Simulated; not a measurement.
# AlCu: vacancy-rich cells, part 2 of 4

The task, for AlCu: follow energy, volume and gap as vacancies are made.

DFT r2SCAN, scalar-relativistic, plane waves, PAW. The steps go on from the part before.

## 3. Full relaxation

The input, input.yaml:

```yaml
crystal:
  lattice:
    - [4.0557218394, 0.0, 0.0]
    - [2.0103045806, 5.9866617049, 0.0]
    - [2.0213045388, 2.0893196188, 5.616871013]
  atoms:
    - { symbol: Al, position: [0.5, 0.5, 0.5] }
    - { symbol: Al, position: [0.84514971, 0.46048356, 0.84957741] }
    - { symbol: Al, position: [0.15485029, 0.53951644, 0.15042259] }
    - { symbol: Al, position: [0.62316791, 0.99377092, 0.76059171] }
    - { symbol: Al, position: [0.37683209, 0.00622908, 0.23940829] }
    - { symbol: Cu, position: [0.0, 0.0, 0.0] }
    - { symbol: Cu, position: [0.73969721, 0.24150696, 0.27583163] }
    - { symbol: Cu, position: [0.26030279, 0.75849304, 0.72416837] }
    - { symbol: Cu, position: [0.89095358, 0.77254544, 0.44562536] }
    - { symbol: Cu, position: [0.10904642, 0.22745456, 0.55437464] }
basis:
  ecutwfc: 500
kpoints:
  mp_grid: { grid: [10, 6, 6] }
hamiltonian:
  xc: r2scan
scf:
  occupations: { method: gaussian, width: 0.1 }
output:
  forces: true
  stress: true
  eigenvalues: true
relax:
  adjacent_minimum: "off"
  f_tol: 0.01
  max_steps: 80
  cell: { stress_tol: 0.05 }
```

Started as:

```sh
$ dft run input.yaml --threads 4 --pin off --max-ram 9216MiB --backend cpu --events-out ev --progress --plain --runs-dir out
```

The program printed:

```text
Warning: RAYON_NUM_THREADS=4 ignored (pool sized by the plan → 4); use --threads N
Engine: dft, x86_64-unknown-linux-gnu
Pseudopotentials: kind: paw
Pseudopotential: Al, paw, valence charge 3, recommended cutoff 500 eV (meta_gga), Al.paw
Pseudopotential: Cu, paw, valence charge 19, recommended cutoff 500 eV (meta_gga), Cu.paw
Functional definition: r2SCAN
  parameter k0 = 0.174
  parameter k1 = 0.065
  parameter a1 = 4.9479
  exchange = r2scan_x(k0 = k0, k1 = k1, a1 = a1)
  correlation = r2scan_c
Crystal: 10 atoms, lattice volume = 136.379 Å³
Basis set: ecut = 500 eV, 3489 PW (Γ), exchange–correlation on 120×192×192 points (64 copies of the dense FFT grid, shifted against one another)
Bands: 66, of which v1, the nominal top of the filled ones, is band 55 counted from 1 (54 counted from 0)
Symmetry: 2 space group operations
Space group: P-1 (ITA 2), of the structure as read, at distance tolerance 5.1e-5 Å
k-points: 184 of 360
Non-local potential: Al, projectors of the file, l = 0: 2, l = 1: 2, l = 2: 1
Non-local potential: Cu, projectors of the file, l = 0: 3, l = 1: 2, l = 2: 3, l = 3: 1
PAW form: soft (Blöchl's): semilocal exchange-correlation on the pseudo side does not see the compensation charge
PAW frozen core: Al, regenerated for the run's functional (the file was generated under x = pbe(κ = 0.804, μ = 0.2195149727645171), c = pbe(β = 0.06672455060314922))
PAW frozen core: Cu, regenerated for the run's functional (the file was generated under x = pbe(κ = 0.804, μ = 0.2195149727645171), c = pbe(β = 0.06672455060314922))
PAW one-centre angular grid: Al, 302 points (default); XC on 160 Gauss nodes
PAW one-centre angular grid: Cu, 590 points (default); XC on 160 Gauss nodes
Initial density: superposition of atomic densities (neutral atoms: chi_scale 0, normalization atom), corrected by the library's trained network
Initial wavefunctions: pseudopotential atomic-orbital guess
Functional: x = r2scan, c = r2scan; τ floored in thin density (d = 2e-4 eV/Å³)
SCF iter   1: F=—  HF=-35860.708535 eV  |F-HF|=—  |Δ(HF+E_count)|=         —  Δρ=3.06e-2  dr2=8.61e-1  dr2_τ=2.98e-2  ethr=1.77e-3  ⟨swp⟩=6.8  Hψ=48683  notcnv=0  defer=199
preconditioner: auto → Kerker (q_TF=auto, 2.632 Å⁻¹)  [metal: Δε(μ)=0.027 eV  Ē_g=8.251 eV  σ=0.100 eV  W_gap=0.15  n_scr=46 (ndim 8)  ℏωp=26.6 eV  f_vac=0.000  D(μ)=1.69/eV (n_scr^D=6)]
SCF iter   2: F=—  HF=-35860.740177 eV  |F-HF|=—  |Δ(HF+E_count)|=   3.16e-2  Δρ=1.78e-2  dr2=2.05e-1  dr2_τ=5.31e-3  ethr=7.83e-4  ⟨swp⟩=2.0  Hψ=20974  notcnv=0  defer=734
SCF iter   3: F=—  HF=-35860.648975 eV  |F-HF|=—  |Δ(HF+E_count)|=   9.12e-2  Δρ=5.99e-3  dr2=5.50e-2  dr2_τ=1.58e-4  ethr=1.86e-4  ⟨swp⟩=2.2  Hψ=20108  notcnv=0  defer=734
SCF iter   4: F=—  HF=-35860.636126 eV  |F-HF|=—  |Δ(HF+E_count)|=   1.28e-2  Δρ=1.65e-3  dr2=3.69e-3  dr2_τ=2.59e-5  ethr=5.00e-5  ⟨swp⟩=1.0  Hψ=14066  notcnv=0  defer=734
SCF iter   5: F=—  HF=-35860.637819 eV  |F-HF|=—  |Δ(HF+E_count)|=   1.69e-3  Δρ=2.88e-3  dr2=7.59e-3  dr2_τ=4.23e-5  ethr=3.35e-6  ⟨swp⟩=2.0  Hψ=21203  notcnv=0  defer=734
SCF iter   6: F=—  HF=-35860.636606 eV  |F-HF|=—  |Δ(HF+E_count)|=   1.21e-3  Δρ=4.94e-4  dr2=4.46e-4  dr2_τ=2.77e-6  ethr=3.35e-6  ⟨swp⟩=2.0  Hψ=17084  notcnv=0  defer=734
SCF iter   7: F=—  HF=-35860.636510 eV  |F-HF|=—  |Δ(HF+E_count)|=   9.65e-5  Δρ=3.12e-4  dr2=1.03e-4  dr2_τ=3.20e-7  ethr=4.06e-7  ⟨swp⟩=2.3  Hψ=17538  notcnv=0  defer=734
SCF iter   8: F=—  HF=-35860.636547 eV  |F-HF|=—  |Δ(HF+E_count)|=   3.74e-5  Δρ=4.59e-4  dr2=1.84e-4  dr2_τ=8.74e-7  ethr=9.33e-8  ⟨swp⟩=2.0  Hψ=18444  notcnv=0  defer=734
SCF iter   9: F=—  HF=-35860.636511 eV  |F-HF|=—  |Δ(HF+E_count)|=   3.57e-5  Δρ=3.40e-5  dr2=1.92e-6  dr2_τ=1.82e-8  ethr=9.33e-8  ⟨swp⟩=2.0  Hψ=17055  notcnv=0  defer=734
SCF iter  10: F=—  HF=-35860.636573 eV  |F-HF|=—  |Δ(HF+E_count)|=   6.20e-5  Δρ=1.22e-5  dr2=3.76e-7  dr2_τ=8.61e-10  ethr=1.75e-9  ⟨swp⟩=2.0  Hψ=17856  notcnv=0  defer=734
SCF iter  11: F=—  HF=-35860.636573 eV  |F-HF|=—  |Δ(HF+E_count)|=   8.26e-8  Δρ=1.30e-5  dr2=1.86e-7  dr2_τ=1.52e-9  ethr=9.09e-11  ⟨swp⟩=10.0  Hψ=51066  notcnv=0
SCF iter  12: F=—  HF=-35860.636573 eV  |F-HF|=—  |Δ(HF+E_count)|=   7.26e-9  Δρ=1.69e-5  dr2=2.36e-7  dr2_τ=1.50e-9  ethr=9.09e-11  ⟨swp⟩=4.4  Hψ=40198  notcnv=0
SCF iter  13: F=-35860.636573 eV  HF=-35860.636573 eV  |F-HF|=2.70e-8  |Δ(HF+E_count)|=   4.01e-8  Δρ=5.55e-6  dr2=2.70e-8  dr2_τ=3.05e-10  ethr=9.09e-11  ⟨swp⟩=2.9  Hψ=41680  notcnv=0
SCF 1 converged in 13 iterations: F = -35860.636573 eV  dr2 = 2.70e-8
relax step   1: F+E_penalty+E_count = -35860.63657336 eV  Δ(F+E_penalty+E_count) = +0.000e0 eV  max|allowed force component| = 4.107e-2 eV/Å  Δτ_max = 0.0000 Å  P = +0.437 GPa  Ω = 136.379 Å³  (13 SCF iters, dr2 threshold 1.00e-7 eV, accepted)
Crystal: 10 atoms, lattice volume = 136.667 Å³
Basis set: ecut = 500 eV, 3507 PW (Γ), exchange–correlation on 120×192×192 points (64 copies of the dense FFT grid, shifted against one another)
Initial density: handed on by an earlier stage of this run
Initial wavefunctions: those handed on with the density
iter 1 solved again at ethr=8.09e-7 eV; its pass at ethr=3.10e-3 eV (dr2=8.90e-4 eV) is discarded
SCF iter   1: F=—  HF=-35860.636385 eV  |F-HF|=—  |Δ(HF+E_count)|=         —  Δρ=9.77e-4  dr2=8.53e-4  dr2_τ=2.08e-3  ethr=8.09e-7  ⟨swp⟩=2.3  Hψ=50053  notcnv=0
preconditioner: auto → Kerker (q_TF=auto, 2.631 Å⁻¹)  [metal: Δε(μ)=0.028 eV  Ē_g=8.035 eV  σ=0.100 eV  W_gap=0.15  n_scr=46 (ndim 8)  ℏωp=26.6 eV  f_vac=0.000  D(μ)=1.73/eV (n_scr^D=6)]
SCF iter   2: F=—  HF=-35860.638248 eV  |F-HF|=—  |Δ(HF+E_count)|=   1.86e-3  Δρ=6.90e-4  dr2=3.08e-4  dr2_τ=6.65e-6  ethr=7.76e-7  ⟨swp⟩=2.0  Hψ=22277  notcnv=0
SCF iter   3: F=—  HF=-35860.638149 eV  |F-HF|=—  |Δ(HF+E_count)|=   9.88e-5  Δρ=2.18e-4  dr2=6.32e-5  dr2_τ=5.35e-7  ethr=2.80e-7  ⟨swp⟩=2.0  Hψ=17793  notcnv=0
SCF iter   4: F=—  HF=-35860.638143 eV  |F-HF|=—  |Δ(HF+E_count)|=   5.99e-6  Δρ=9.29e-5  dr2=7.58e-6  dr2_τ=2.96e-7  ethr=5.75e-8  ⟨swp⟩=2.4  Hψ=19786  notcnv=0
SCF iter   5: F=—  HF=-35860.638147 eV  |F-HF|=—  |Δ(HF+E_count)|=   3.59e-6  Δρ=1.06e-4  dr2=1.02e-5  dr2_τ=5.06e-8  ethr=6.89e-9  ⟨swp⟩=2.0  Hψ=22268  notcnv=0
SCF iter   6: F=—  HF=-35860.638146 eV  |F-HF|=—  |Δ(HF+E_count)|=   1.06e-6  Δρ=5.37e-5  dr2=2.63e-6  dr2_τ=2.07e-8  ethr=6.89e-9  ⟨swp⟩=2.0  Hψ=17802  notcnv=0
SCF iter   7: F=-35860.638146 eV  HF=-35860.638146 eV  |F-HF|=5.00e-8  |Δ(HF+E_count)|=   2.82e-7  Δρ=1.04e-5  dr2=1.80e-7  dr2_τ=1.24e-9  ethr=9.09e-10  ⟨swp⟩=5.7  Hψ=47772  notcnv=0
SCF 2 converged in 7 iterations: F = -35860.638146 eV  dr2 = 1.80e-7
relax step   2: F+E_penalty+E_count = -35860.63814564 eV  Δ(F+E_penalty+E_count) = -1.572e-3 eV  max|allowed force component| = 2.738e-2 eV/Å  Δτ_max = 0.0033 Å  P = +0.154 GPa  Ω = 136.667 Å³  energy of the carried Pulay correction = -6.990e-5 eV  (7 SCF iters, dr2 threshold 1.00e-6 eV, accepted)
Crystal: 10 atoms, lattice volume = 136.843 Å³
Basis set: ecut = 500 eV, 3527 PW (Γ), exchange–correlation on 120×192×192 points (64 copies of the dense FFT grid, shifted against one another)
iter 1 solved again at ethr=3.97e-7 eV; its pass at ethr=3.10e-3 eV (dr2=4.36e-4 eV) is discarded
SCF iter   1: F=—  HF=-35860.636046 eV  |F-HF|=—  |Δ(HF+E_count)|=         —  Δρ=7.36e-4  dr2=4.22e-4  dr2_τ=3.01e-3  ethr=3.97e-7  ⟨swp⟩=2.4  Hψ=48604  notcnv=0
preconditioner: auto → Kerker (q_TF=auto, 2.631 Å⁻¹)  [metal: Δε(μ)=0.020 eV  Ē_g=8.024 eV  σ=0.100 eV  W_gap=0.11  n_scr=46 (ndim 8)  ℏωp=26.6 eV  f_vac=0.000  D(μ)=1.72/eV (n_scr^D=6)]
SCF iter   2: F=—  HF=-35860.638525 eV  |F-HF|=—  |Δ(HF+E_count)|=   2.48e-3  Δρ=4.86e-4  dr2=1.72e-4  dr2_τ=4.19e-6  ethr=3.83e-7  ⟨swp⟩=2.0  Hψ=22279  notcnv=0
SCF iter   3: F=—  HF=-35860.638514 eV  |F-HF|=—  |Δ(HF+E_count)|=   1.17e-5  Δρ=2.37e-4  dr2=6.41e-5  dr2_τ=5.47e-7  ethr=1.56e-7  ⟨swp⟩=2.0  Hψ=17677  notcnv=0
SCF iter   4: F=—  HF=-35860.638508 eV  |F-HF|=—  |Δ(HF+E_count)|=   5.34e-6  Δρ=1.06e-4  dr2=9.61e-6  dr2_τ=4.42e-7  ethr=5.82e-8  ⟨swp⟩=2.0  Hψ=20867  notcnv=0
SCF iter   5: F=—  HF=-35860.638510 eV  |F-HF|=—  |Δ(HF+E_count)|=   1.40e-6  Δρ=8.87e-5  dr2=7.07e-6  dr2_τ=4.08e-8  ethr=8.74e-9  ⟨swp⟩=2.0  Hψ=22264  notcnv=0
SCF iter   6: F=—  HF=-35860.638509 eV  |F-HF|=—  |Δ(HF+E_count)|=   1.01e-6  Δρ=3.34e-5  dr2=1.39e-6  dr2_τ=7.40e-9  ethr=6.42e-9  ⟨swp⟩=2.0  Hψ=17438  notcnv=0
SCF iter   7: F=-35860.638508 eV  HF=-35860.638508 eV  |F-HF|=5.54e-8  |Δ(HF+E_count)|=   1.45e-7  Δρ=8.05e-6  dr2=1.51e-7  dr2_τ=7.36e-10  ethr=1.83e-10  ⟨swp⟩=2.6  Hψ=46880  notcnv=0
SCF 3 converged in 7 iterations: F = -35860.638508 eV  dr2 = 1.51e-7
relax step   3: F+E_penalty+E_count = -35860.63850842 eV  Δ(F+E_penalty+E_count) = -3.628e-4 eV  max|allowed force component| = 6.348e-3 eV/Å  Δτ_max = 0.0045 Å  P = -0.013 GPa  Ω = 136.843 Å³  energy of the carried Pulay correction = -1.128e-4 eV  (7 SCF iters, dr2 threshold 2.02e-7 eV, accepted)
Initial wavefunctions: pseudopotential atomic-orbital guess (no wavefunctions were taken with the density)
iter 1 solved again at ethr=2.32e-7 eV; its pass at ethr=3.10e-3 eV (dr2=2.55e-4 eV) is discarded
SCF iter   1: F=—  HF=-35860.638492 eV  |F-HF|=—  |Δ(HF+E_count)|=         —  Δρ=8.21e-5  dr2=3.20e-7  dr2_τ=3.06e-8  ethr=2.32e-7  ⟨swp⟩=3.0  Hψ=79915  notcnv=0
preconditioner: auto → Kerker (q_TF=auto, 2.631 Å⁻¹)  [metal: Δε(μ)=0.019 eV  Ē_g=8.020 eV  σ=0.100 eV  W_gap=0.11  n_scr=46 (ndim 8)  ℏωp=26.6 eV  f_vac=0.000  D(μ)=1.72/eV (n_scr^D=6)]
SCF iter   2: F=—  HF=-35860.638607 eV  |F-HF|=—  |Δ(HF+E_count)|=   1.15e-4  Δρ=4.29e-5  dr2=1.88e-7  dr2_τ=3.48e-7  ethr=2.91e-10  ⟨swp⟩=2.0  Hψ=18622  notcnv=0
SCF iter   3: F=—  HF=-35860.638625 eV  |F-HF|=—  |Δ(HF+E_count)|=   1.83e-5  Δρ=1.55e-5  dr2=1.06e-7  dr2_τ=3.00e-8  ethr=1.71e-10  ⟨swp⟩=2.0  Hψ=18593  notcnv=0
SCF iter   4: F=—  HF=-35860.638626 eV  |F-HF|=—  |Δ(HF+E_count)|=   1.49e-6  Δρ=5.06e-6  dr2=1.37e-8  dr2_τ=3.05e-9  ethr=9.65e-11  ⟨swp⟩=2.0  Hψ=18564  notcnv=0
SCF iter   5: F=—  HF=-35860.638627 eV  |F-HF|=—  |Δ(HF+E_count)|=   1.37e-7  Δρ=3.10e-6  dr2=7.77e-9  dr2_τ=6.27e-10  ethr=1.25e-11  ⟨swp⟩=2.0  Hψ=17912  notcnv=0
SCF iter   6: F=—  HF=-35860.638627 eV  |F-HF|=—  |Δ(HF+E_count)|=   2.56e-8  Δρ=1.35e-6  dr2=1.96e-9  dr2_τ=1.38e-10  ethr=7.07e-12  ⟨swp⟩=2.0  Hψ=17210  notcnv=0
SCF iter   7: F=—  HF=-35860.638627 eV  |F-HF|=—  |Δ(HF+E_count)|=   6.68e-9  Δρ=4.53e-7  dr2=3.09e-10  dr2_τ=1.18e-11  ethr=1.78e-12  ⟨swp⟩=2.4  Hψ=18317  notcnv=0
SCF iter   8: F=-35860.638627 eV  HF=-35860.638627 eV  |F-HF|=1.46e-11  |Δ(HF+E_count)|=  6.26e-10  Δρ=1.91e-7  dr2=4.49e-11  dr2_τ=4.89e-13  ethr=1.00e-12  ⟨swp⟩=4.4  Hψ=40935  notcnv=0
SCF 4 converged in 8 iterations: F = -35860.638627 eV  dr2 = 4.49e-11
relax step   4: F+E_penalty+E_count = -35860.63862663 eV  Δ(F+E_penalty+E_count) = -1.182e-4 eV  max|allowed force component| = 6.366e-3 eV/Å  Δτ_max = 0.0000 Å  P = -0.012 GPa  Ω = 136.843 Å³  stress off target by 2.48e-2 GPa  SCF on the basis re-selected at this cell (its energy is not comparable with the rows above)  (8 SCF iters)
basis re-selected at this cell: Δ(F+E_penalty+E_count) = -1.182e-4 eV, ΔP = +0.001 GPa vs the last step (what re-selecting the basis moved, of the pressure what is left beyond the Pulay correction that the steps carried, after the strain that the cell walked since its last selection, with what the two solves' SCF thresholds leave and, on support functions, any second-order correction that the steps lacked; it is no measure of the basis error at this ecutwfc). This SCF's stress stands 2.48e-2 GPa from its target on what of the cell is left free (relax.cell.stress_tol is 5.00e-2 GPa) and its largest allowed force component is 6.37e-3 eV/Å (relax.f_tol is 1.00e-2 eV/Å): within both
SCF converged after 8 iterations
Free energy (F): -35860.638627 eV
Harris-Foulkes:  -35860.638627 eV  (|F-HF|=1.46e-11)
Internal energy: -35860.630026 eV  (E = F + TS)
E sigma→0 (E₀):  -35860.634326 eV
Entropy (-TS):   -0.008601 eV (-0.860 meV/atom)
Fermi energy:    12.302633 eV
--- Per-component energies (eV) ---
  E_band       = -2342.043919
  E_kinetic    = 1618.029440
  E_local      = -28210.085786  (includes V_loc(G=0)·N_el)
  E_nonlocal   = 2001.098655
  E_hartree    = 12711.565033
  E_xc         = -608.968553
  E_vxc        = -790.986334  (∫ρ·V_xc dr)
  E_paw        = -10736.615273  (= ΣΔE_a)
  E_vpaw       = -2436.562807  (= ΣTr[D̂ρ^β])
  E_aug_tail   = 0.000717  (compensation charges beyond the density's cutoff)
  E_vtau       = 53.331857  (kinetic-family band-sum trace: ∫τ·v_τ [+ j·A + Jᵃ·Aᵃ] dr)
  E_ewald      = -12633.848179
  E_core_change = -1.806080  (= ΣΔE_core)
  E_smearing   = -0.008601  (= −TS)
  E_closure    = -0.000000  (closes the sum)
  Σ components = -35860.638627   (vs F -35860.638627, Δ=0.00e0)
--- Forces (eV/Å), atoms counted from 1 ---
  atom   1  Al     0.00000000     0.00000000     0.00000000
  atom   2  Al    -0.00019469     0.00164039    -0.00073598
  atom   3  Al     0.00019469    -0.00164039     0.00073598
  atom   4  Al     0.00022715     0.00019670    -0.00102121
  atom   5  Al    -0.00022715    -0.00019670     0.00102121
  atom   6  Cu     0.00000000     0.00000000     0.00000000
  atom   7  Cu     0.00636615    -0.00514497    -0.00306737
  atom   8  Cu    -0.00636615     0.00514497     0.00306737
  atom   9  Cu     0.00128613    -0.00307444    -0.00002234
  atom  10  Cu    -0.00128613     0.00307444     0.00002234
  max |Σ_I F_I| component: 0.00e0 eV/Å
--- Stress (GPa, compression-positive) ---
       -0.016918      -0.007821      -0.008527
       -0.007821      -0.006095       0.003166
       -0.008527       0.003166      -0.012986
  P = ⅓ Tr σ = -0.0120 GPa (-0.120 kbar)
--- Band table (eV; the first three rows and the last of 184) ---
  k-point 0: bands = ["-105.4522", "-105.4521", "-105.3634", "-105.3633", "-105.2730", "-61.2848", "-61.2833", "-61.2516", "-61.2507", "-61.2375", "-61.2369", "-61.1961", "-61.1952", "-61.1710", "-61.1683", "-61.1487", "-61.1480", "-61.1283", "-61.0585", "-61.0392", "0.7006", "5.0700", "5.1631", "5.3035", "5.4951", "6.3415", "6.3805", "7.0060", "7.1036", "7.2814", "7.3564", "7.4359", "7.4890", "7.5548", "7.7134", "7.8403", "7.9256", "7.9442", "8.0349", "8.0652", "8.2653", "8.2713", "8.3899", "8.4397", "8.5376", "8.5918", "8.8503", "8.8872", "9.1786", "9.4011", "9.5525", "9.8994", "11.6623", "11.9870", "13.2215", "13.6027", "13.8036", "14.4116", "14.4155", "14.6241", "16.0152", "16.5846", "18.8057", "18.9156", "18.9940", "19.1967"]
  k-point 1: bands = ["-105.4522", "-105.4521", "-105.3634", "-105.3633", "-105.2730", "-61.2850", "-61.2831", "-61.2516", "-61.2507", "-61.2375", "-61.2369", "-61.1961", "-61.1952", "-61.1711", "-61.1680", "-61.1489", "-61.1479", "-61.1284", "-61.0585", "-61.0392", "0.8355", "4.0447", "4.8876", "5.5947", "5.9370", "6.4058", "6.6755", "7.0398", "7.1402", "7.3025", "7.4322", "7.4562", "7.4930", "7.5066", "7.7171", "7.7626", "7.7968", "7.9112", "8.1036", "8.2279", "8.2548", "8.2705", "8.4533", "8.5547", "8.5663", "8.6309", "8.8205", "8.8469", "9.1366", "9.4051", "9.7154", "10.3593", "11.3332", "12.2733", "12.8051", "12.9767", "13.6447", "14.3938", "14.6163", "15.1318", "16.5635", "16.9253", "17.5568", "17.7395", "18.0976", "18.5650"]
  k-point 2: bands = ["-105.4522", "-105.4522", "-105.3634", "-105.3633", "-105.2730", "-61.2854", "-61.2828", "-61.2516", "-61.2507", "-61.2375", "-61.2368", "-61.1961", "-61.1952", "-61.1713", "-61.1676", "-61.1491", "-61.1477", "-61.1284", "-61.0587", "-61.0392", "1.2259", "2.9565", "4.6654", "5.3666", "6.3472", "6.6833", "6.8300", "7.1354", "7.2924", "7.3945", "7.4277", "7.4694", "7.4754", "7.5345", "7.5992", "7.7038", "7.8172", "7.8795", "8.1306", "8.2300", "8.3028", "8.4228", "8.4974", "8.5892", "8.7293", "8.7553", "8.7789", "8.7874", "9.0506", "9.3613", "10.8153", "11.1154", "11.2616", "11.5793", "11.8380", "13.4847", "13.6784", "14.3415", "14.5293", "15.1878", "15.8536", "16.1470", "16.4686", "17.2661", "18.0000", "18.6127"]
  k-point 183: bands = ["-105.4522", "-105.4521", "-105.3635", "-105.3633", "-105.2730", "-61.2859", "-61.2837", "-61.2498", "-61.2497", "-61.2381", "-61.2380", "-61.1967", "-61.1964", "-61.1701", "-61.1678", "-61.1485", "-61.1474", "-61.1284", "-61.0586", "-61.0392", "3.3258", "3.5179", "5.6230", "5.6551", "5.9412", "6.0154", "6.4639", "6.4749", "7.0428", "7.2461", "7.3066", "7.5515", "7.6339", "7.7516", "7.8135", "7.9268", "7.9544", "8.0113", "8.0619", "8.0701", "8.2320", "8.3494", "8.4451", "8.4861", "8.5757", "8.6652", "8.7968", "8.9111", "8.9273", "8.9821", "9.0122", "9.0749", "9.6842", "10.0179", "10.8698", "11.4905", "12.3944", "14.6844", "14.7653", "16.6673", "16.9158", "17.2829", "17.4037", "17.5692", "17.9867", "18.3832"]
--- Relaxed structure (3 steps of the walk, 3 accepted, 1 SCFs on fresh bases) ---
  F+E_penalty+E_count = -35860.63862663 eV   max|allowed force component| = 6.366e-3 eV/Å   (the final SCF, on the basis selected at the relaxed cell)
  cell:  # Å, volume = 136.8433 Å³
    - [4.065129221583289, 0.0068295884883643075, 0.003121717151006462]
    - [2.0250487227591387, 5.98735454632308, -0.001066857334004964]
    - [2.033834653564026, 2.0893310143837747, 5.626146585352999]
  atoms:
    - { symbol: Al, position: [0.4999999999999999, 0.4999999999999999, 0.4999999999999997] }
    - { symbol: Al, position: [0.8446127598722564, 0.4610170015758706, 0.8499554030196615] }
    - { symbol: Al, position: [0.15538724012774435, 0.5389829984241291, 0.15004459698033792] }
    - { symbol: Al, position: [0.6225598397139912, 0.9948402291797747, 0.7602712412949907] }
    - { symbol: Al, position: [0.377440160286009, 0.005159770820225243, 0.2397287587050089] }
    - { symbol: Cu, position: [0.0, 0.0, 0.0] }
    - { symbol: Cu, position: [0.7414556203309535, 0.24058060639182016, 0.2756629651197461] }
    - { symbol: Cu, position: [0.25854437966904664, 0.7594193936081792, 0.7243370348802532] }
    - { symbol: Cu, position: [0.891189791201792, 0.7722552496036653, 0.4456764439323202] }
    - { symbol: Cu, position: [0.10881020879820824, 0.22774475039633424, 0.5543235560676792] }
```

Run time: 3 min. Hardware: 4 threads of Intel Xeon Platinum 8375C at 2.90GHz (Ice Lake), shared host; peak memory 1.9 GiB.

Relaxation path:

| step | E - E(step 1) (eV/cell) | largest force component (eV/Å) | pressure (GPa) | volume (Å³) |
| --- | --- | --- | --- | --- |
| 1 | 0.0000 | 0.0411 | 0.44 | 136.38 |
| 2 | -0.0016 | 0.0274 | 0.15 | 136.67 |
| 3 | -0.0019 | 0.0063 | -0.01 | 136.84 |
| 4 | -0.0021 | 0.0064 | -0.01 | 136.84 |

Step 1 is the start. Step 4 repeats the geometry before it on a plane-wave basis chosen anew for that cell, so its energy need not be comparable with the rows above.

|  | before | after | change |
| --- | --- | --- | --- |
| a (Å) | 4.056 | 4.065 | +0.2 % |
| b (Å) | 6.315 | 6.321 | +0.1 % |
| c (Å) | 6.325 | 6.337 | +0.2 % |
| β (°) | 71.36 | 71.20 | -0.2 % |
| γ (°) | 71.44 | 71.22 | -0.3 % |
| volume (Å³/atom) | 13.64 | 13.68 | +0.3 % |
| shortest distance (Å) | 2.377 | 2.382 | +0.2 % |
| space group (0.01 Å) | P-1 | P-1 | same |

Forces and stress were held to the start's 2 operations: a distortion of lower symmetry was not tested.

[end of part 2 of 4]
